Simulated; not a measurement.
# Ba2N: substituted relatives, part 3 of 3

The structure type of Ba2N is kept and its elements are changed: N → C. Wanted are volume, gap and formation energy of each.

DFT PBEsol, scalar-relativistic, plane waves, PAW. The steps go on from the part before.

## (8) Summary of results

This closing draws on all 3 parts. Changes of volume or cell count from the first structure of part 1.

```
                                                               quantity                                                                        value
                                            relaxed cell (conventional)  a = 3.924 Å, b = 3.924 Å, c = 22.437 Å, α = 90.00°, β = 90.00°, γ = 120.00°
                                                   space group (0.01 Å)                                                               R-3m (No. 166)
                                                                 volume                                                                33.25 Å³/atom
formation energy (elements from runs with the same settings, not shown)                                                                -0.54 eV/atom
                                                           N → C (Ba2C)                          34.86 Å³/atom, gap none (metal), ΔH_f +0.54 eV/atom
```

The relaxed volume is 1.7 % smaller than at the start. The start is a reported cell, which holds thermal expansion that this zero-temperature run lacks. The volume per atom moves by +4.9 % with N → C. Both are metals at this level. Ba2N has the lowest formation energy in this structure (-0.54 eV/atom). Ba2C lies above the elements, so it would not form from them in this structure. A negative value alone does not show stability: other structures and competing compounds were not computed. Spin polarisation is off in the runs that give these values; a magnetic solution could lie lower.

Wall-clock times with 3 atoms in the input: PBEsol single point (2 runs), 4 to 4.2 s each; PBEsol cell relaxation (2 runs), 2 to 2.6 min each. They ran on one thread of Arm Neoverse V1 (where recorded). Each time covers all that its run computed. Some hosts were shared, so the times are rough. The program was a development build.
